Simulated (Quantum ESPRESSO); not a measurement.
# Ti3S2 (P1) in Quantum ESPRESSO: reference runs

Aim: a first look at Ti3S2 with PBE, on the cell as given.

All numbers are computed with Quantum ESPRESSO 7.5; they aren't measurements. Logs are shortened: lines on timing, memory, paths and dates and some standing lists are left out, and cuts for length are marked.

**1. The structure**

The typed cell holds 5 atoms: a = 4.505 Å, b = 4.505 Å, c = 4.505 Å, α = 74.06°, β = 74.06°, γ = 74.06°.

The cell comes from a database or a generator and needn't be the stable form of this composition.

**2. Single point, PBE**

Contents of pw.in:

```
&CONTROL
  calculation = 'scf'
  prefix = 'pwscf'
  outdir = './tmp'
  pseudo_dir = './pseudo'
  tprnfor = .true.
  tstress = .true.
  disk_io = 'low'
/
&SYSTEM
  ibrav = 0
  nat = 5
  ntyp = 2
  ecutwfc = 55
  ecutrho = 440
  nbnd = 33
  occupations = 'smearing'
  smearing = 'fd'
  degauss = 0.00367493
/
&ELECTRONS
  conv_thr = 1d-09
  electron_maxstep = 120
  mixing_beta = 0.5
/
ATOMIC_SPECIES
Ti    47.8670 ti_pbe_v1.4.uspp.F.UPF
S     32.0600 s_pbe_v1.4.uspp.F.UPF
CELL_PARAMETERS angstrom
   2.7131139200    1.5664170500    3.2376184000
  -2.7131139200    1.5664170500    3.2376184000
   0.0000000000   -3.1328341100    3.2376184000
ATOMIC_POSITIONS crystal
Ti     0.3775216700    0.6809847200    0.0376980200
Ti     0.7062116700    0.0166397200    0.3733530200
Ti     0.0418666700    0.3522947200    0.7020430200
S      0.7693609900    0.8072014200    0.7756139700
S      0.1050389900    0.1428794200    0.1112919700
K_POINTS automatic
6 6 6 0 0 0
```

Contents of pp_density.in:

```
&INPUTPP
  prefix = 'pwscf'
  outdir = './tmp'
  filplot = 'density.dat'
  plot_num = 0
/
&PLOT
  nfile = 1
  filepp(1) = 'density.dat'
  iflag = 3
  output_format = 6
  fileout = 'density.cube'
/
```

Contents of pp_potential.in:

```
&INPUTPP
  prefix = 'pwscf'
  outdir = './tmp'
  filplot = 'potential.dat'
  plot_num = 11
/
&PLOT
  nfile = 1
  filepp(1) = 'potential.dat'
  iflag = 3
  output_format = 6
  fileout = 'potential.cube'
/
```

Potentials or basis: SSSP 1.3 efficiency PBE.

Run with:

```console
OMP_NUM_THREADS=1 pw.x -in pw.in > pw.out
OMP_NUM_THREADS=1 pp.x -in pp_density.in > pp_density.out
OMP_NUM_THREADS=1 pp.x -in pp_potential.in > pp_potential.out
```

pw.out:

```text
This program is part of the open-source Quantum ESPRESSO suite
     for quantum simulation of materials; please cite
[... 6 lines left out ...]
     --------------------
     sticks:   dense  smooth     PW     G-vecs:    dense   smooth      PW
     Sum        2447    1225    353                86879    30659    4881

     Using Slab Decomposition

     bravais-lattice index     =            0
     lattice parameter (alat)  =       8.5136  a.u.
     unit-cell volume          =     557.1202 (a.u.)^3
     number of atoms/cell      =            5
     number of atomic types    =            2
     number of electrons       =        48.00
     number of Kohn-Sham states=           33
     kinetic-energy cutoff     =      55.0000  Ry
     charge density cutoff     =     440.0000  Ry
     scf convergence threshold =      1.0E-09
     mixing beta               =       0.5000
     number of iterations used =            8  plain     mixing
     Exchange-correlation=  SLA  PW   PBX  PBC
                           (   1   4   3   4   0   0   0)

     celldm(1)=   8.513593  celldm(2)=   0.000000  celldm(3)=   0.000000
     celldm(4)=   0.000000  celldm(5)=   0.000000  celldm(6)=   0.000000

     crystal axes: (cart. coord. in units of alat)
               a(1) = (   0.602218   0.347691   0.718640 )
               a(2) = (  -0.602218   0.347691   0.718640 )
               a(3) = (   0.000000  -0.695382   0.718640 )

     reciprocal axes: (cart. coord. in units 2 pi/alat)
               b(1) = (  0.830264  0.479353  0.463839 )
               b(2) = ( -0.830264  0.479353  0.463839 )
               b(3) = ( -0.000000 -0.958706  0.463839 )

     PseudoPot. # 1 for Ti read from file:
     ti_pbe_v1.4.uspp.F.UPF
     Pseudo is Ultrasoft + core correction, Zval = 12.0
     Generated by new atomic code, or converted to UPF format
     Using radial grid of  851 points,  6 beta functions with:
                l(1) =   0
                l(2) =   0
                l(3) =   1
                l(4) =   1
                l(5) =   2
                l(6) =   2
     Q(r) pseudized with  6 coefficients,  rinner =    1.000   1.000   1.000
                                                       1.000   1.000

     PseudoPot. # 2 for S  read from file:
     s_pbe_v1.4.uspp.F.UPF
     Pseudo is Ultrasoft + core correction, Zval =  6.0
     Generated by new atomic code, or converted to UPF format
     Using radial grid of  907 points,  6 beta functions with:
                l(1) =   0
                l(2) =   0
                l(3) =   1
                l(4) =   1
                l(5) =   2
                l(6) =   2
     Q(r) pseudized with  8 coefficients,  rinner =    1.300   1.300   1.300
                                                       1.300   1.300

     atomic species   valence    mass     pseudopotential
     Ti               12.00    47.86700     Ti( 1.00)
     S                 6.00    32.06000     S ( 1.00)

     No symmetry found

   Cartesian axes

     site n.     atom                  positions (alat units)
         1        Ti     tau(   1) = (  -0.1827510   0.3418186   0.7877768  )
         2        Ti     tau(   2) = (   0.4152729  -0.0082940   0.7877768  )
         3        Ti     tau(   3) = (  -0.1869455  -0.3511417   0.7877768  )
         4        S      tau(   4) = (  -0.0227882   0.0088086   1.6903690  )
         5        S      tau(   5) = (  -0.0227882   0.0088086   0.2581431  )

     number of k points=   112  Fermi-Dirac smearing, width (Ry)=  0.0037

     Number of k-points >= 100: set verbosity='high' to print them.

     Dense  grid:    86879 G-vectors     FFT dimensions: (  60,  60,  60)

     Smooth grid:    30659 G-vectors     FFT dimensions: (  45,  45,  45)

     Check: negative core charge=   -0.000003

     Initial potential from superposition of free atoms

     starting charge      44.9998, renormalised to      48.0000

     negative rho (up, down):  4.221E-03 0.000E+00
     Starting wfcs are   38 randomized atomic wfcs

     Self-consistent Calculation

     iteration #  1     ecut=    55.00 Ry     beta= 0.50
     Davidson diagonalization with overlap
     ethr =  1.00E-02,  avg # of iterations =  3.5

     negative rho (up, down):  4.044E-03 0.000E+00

     total energy              =    -405.46545683 Ry
     estimated scf accuracy    <       0.65173642 Ry

     iteration #  2     ecut=    55.00 Ry     beta= 0.50
     Davidson diagonalization with overlap
     ethr =  1.36E-03,  avg # of iterations =  3.4

     negative rho (up, down):  3.239E-03 0.000E+00

     total energy              =    -405.43305347 Ry
     estimated scf accuracy    <       0.84818043 Ry

     iteration #  3     ecut=    55.00 Ry     beta= 0.50
     Davidson diagonalization with overlap
     ethr =  1.36E-03,  avg # of iterations =  3.3

     negative rho (up, down):  2.761E-03 0.000E+00

     total energy              =    -405.53581110 Ry
     estimated scf accuracy    <       1.70990101 Ry

     iteration #  4     ecut=    55.00 Ry     beta= 0.50
     Davidson diagonalization with overlap
     ethr =  1.36E-03,  avg # of iterations =  1.7

     negative rho (up, down):  2.633E-03 0.000E+00

     total energy              =    -405.64482700 Ry
     estimated scf accuracy    <       0.11343394 Ry

     iteration #  5     ecut=    55.00 Ry     beta= 0.50
     Davidson diagonalization with overlap
     ethr =  2.36E-04,  avg # of iterations =  3.4

     negative rho (up, down):  2.347E-03 0.000E+00

     total energy              =    -405.65791054 Ry
     estimated scf accuracy    <       0.09108581 Ry

     iteration #  6     ecut=    55.00 Ry     beta= 0.50
     Davidson diagonalization with overlap
     ethr =  1.90E-04,  avg # of iterations =  1.3

     negative rho (up, down):  2.169E-03 0.000E+00

     total energy              =    -405.66512328 Ry
     estimated scf accuracy    <       0.00206534 Ry

     iteration #  7     ecut=    55.00 Ry     beta= 0.50
     Davidson diagonalization with overlap
     ethr =  4.30E-06,  avg # of iterations = 10.5

     negative rho (up, down):  2.090E-03 0.000E+00

     total energy              =    -405.66611907 Ry
     estimated scf accuracy    <       0.00201886 Ry

     iteration #  8     ecut=    55.00 Ry     beta= 0.50
     Davidson diagonalization with overlap
     ethr =  4.21E-06,  avg # of iterations =  1.1

     negative rho (up, down):  2.063E-03 0.000E+00

     total energy              =    -405.66627479 Ry
     estimated scf accuracy    <       0.00006859 Ry

     iteration #  9     ecut=    55.00 Ry     beta= 0.50
     Davidson diagonalization with overlap
     ethr =  1.43E-07,  avg # of iterations =  4.8

     negative rho (up, down):  2.060E-03 0.000E+00

     total energy              =    -405.66629773 Ry
     estimated scf accuracy    <       0.00003897 Ry

     iteration # 10     ecut=    55.00 Ry     beta= 0.50
     Davidson diagonalization with overlap
     ethr =  8.12E-08,  avg # of iterations =  1.1

     negative rho (up, down):  2.058E-03 0.000E+00

     total energy              =    -405.66630107 Ry
     estimated scf accuracy    <       0.00000117 Ry

     iteration # 11     ecut=    55.00 Ry     beta= 0.50
     Davidson diagonalization with overlap
     ethr =  2.45E-09,  avg # of iterations =  4.2

     negative rho (up, down):  2.058E-03 0.000E+00

     total energy              =    -405.66630174 Ry
     estimated scf accuracy    <       0.00000039 Ry

     iteration # 12     ecut=    55.00 Ry     beta= 0.50
     Davidson diagonalization with overlap
     ethr =  8.17E-10,  avg # of iterations =  2.0

     negative rho (up, down):  2.058E-03 0.000E+00

     total energy              =    -405.66630179 Ry
     estimated scf accuracy    <       0.00000002 Ry

     iteration # 13     ecut=    55.00 Ry     beta= 0.50
     Davidson diagonalization with overlap
     ethr =  3.58E-11,  avg # of iterations =  3.5

     negative rho (up, down):  2.058E-03 0.000E+00

     total energy              =    -405.66630179 Ry
     estimated scf accuracy    <          1.0E-09 Ry

     iteration # 14     ecut=    55.00 Ry     beta= 0.50
     Davidson diagonalization with overlap
     ethr =  2.12E-12,  avg # of iterations =  4.2

     negative rho (up, down):  2.058E-03 0.000E+00

     End of self-consistent calculation

     Number of k-points >= 100: set verbosity='high' to print the bands.

     the Fermi energy is    12.2173 ev

!    total energy              =    -405.66630179 Ry
     estimated scf accuracy    <          3.6E-10 Ry
     smearing contrib. (-TS)   =      -0.00318301 Ry
     internal energy E=F+TS    =    -405.66311879 Ry

     The total energy is F=E-TS. E is the sum of the following terms:
     one-electron contribution =    -159.02157131 Ry
     hartree contribution      =      98.39764914 Ry
     xc contribution           =     -72.21554878 Ry
     ewald contribution        =    -272.82364783 Ry

     convergence has been achieved in  14 iterations

     negative rho (up, down):  2.058E-03 0.000E+00

     Forces acting on atoms (cartesian axes, Ry/au):

     atom    1 type  1   force =    -0.00729205   -0.22160881   -0.18901864
     atom    2 type  1   force =    -0.27933427    0.15227042   -0.33709047
     atom    3 type  1   force =    -0.04624275    0.31435069   -0.26651035
     atom    4 type  2   force =     0.17124701   -0.13353383    0.39581710
     atom    5 type  2   force =     0.16162207   -0.11147848    0.39680236

     Total force =     0.933567     Total SCF correction =     0.000026

     Computing stress (Cartesian axis) and pressure

     negative rho (up, down):  2.058E-03 0.000E+00
          total   stress  (Ry/bohr**3)                   (kbar)     P=      454.86
   0.00244211  -0.00067080   0.00091734          359.25      -98.68      134.95
  -0.00067080   0.00552482  -0.00066251          -98.68      812.73      -97.46
   0.00091734  -0.00066251   0.00130939          134.95      -97.46      192.62

=------------------------------------------------------------------------------=
   JOB DONE.
=------------------------------------------------------------------------------=
```

Wall time 3.8 min (1 thread of AMD EPYC 9R14 (Zen 4), shared host); peak memory 0.55 GiB.

Results:

- Free energy: -5519.3712 eV
- Pressure: 45.5 GPa
- Largest force: 11.917 eV/Å
- Band gap on the k mesh: none (metal or under the smearing width)

Forces in eV/Å, atoms in the order of the input:
```
Ti  -0.187 -5.698 -4.860
Ti  -7.182  3.915 -8.667
Ti  -1.189  8.082 -6.852
S    4.403 -3.433 10.177
S    4.155 -2.866 10.202
```

Stress tensor (GPa, compression positive):
```
35.92 -9.87 13.49
-9.87 81.27 -9.75
13.49 -9.75 19.26
```

Caveat: the pressure on the cell as given is tens of GPa; forces of over 1 eV/Å show positions far from the minimum, so gaps and moduli don't describe the material at rest.
